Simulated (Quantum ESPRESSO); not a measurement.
ZrAs, 2 atoms in the cell. The typed cell holds 2 atoms: a = 3.860 Å, b = 3.860 Å, c = 3.860 Å, α = 60.00°, β = 60.00°, γ = 60.00°. The cell comes from a database or a generator and needn't be the stable form of this composition. The cell isn't the ideal one: atoms moved at random, drawn with an rms of 0.05 Å.

| Quantity | Value |
| --- | --- |
| Program | Quantum ESPRESSO 7.5 |
| Task | single point |
| Functional | PBE |
| Potentials or basis | SSSP 1.3 efficiency PBE |
| Cutoff | 748 eV |
| Density cutoff | 5987 eV |
| k mesh | 8 × 8 × 8 |
| Occupations | fermi-dirac, width 0.05 eV |
| Spin | no spin polarisation |
| Mixing beta | 0.5 |
| Most SCF iterations | 120 |
| SCF threshold | 4e-10 Ry |

Potentials or basis: SSSP 1.3 efficiency PBE.

Run with:

```sh
$ OMP_NUM_THREADS=1 pw.x -in pw.in > pw.out
```

Hardware: 1 thread of Intel(R) Xeon(R) Platinum 8375C CPU @ 2.90GHz (Ice Lake), with other jobs on the host.

Task: Estimate the wall time of this run.

Result: Wall time 2 min on 1 thread of Intel(R) Xeon(R) Platinum 8375C CPU @ 2.90GHz (Ice Lake), on a shared host, peak memory 0.31 GiB. Counts: scf iterations 8, bands 15, k points 260, g dense 42735.
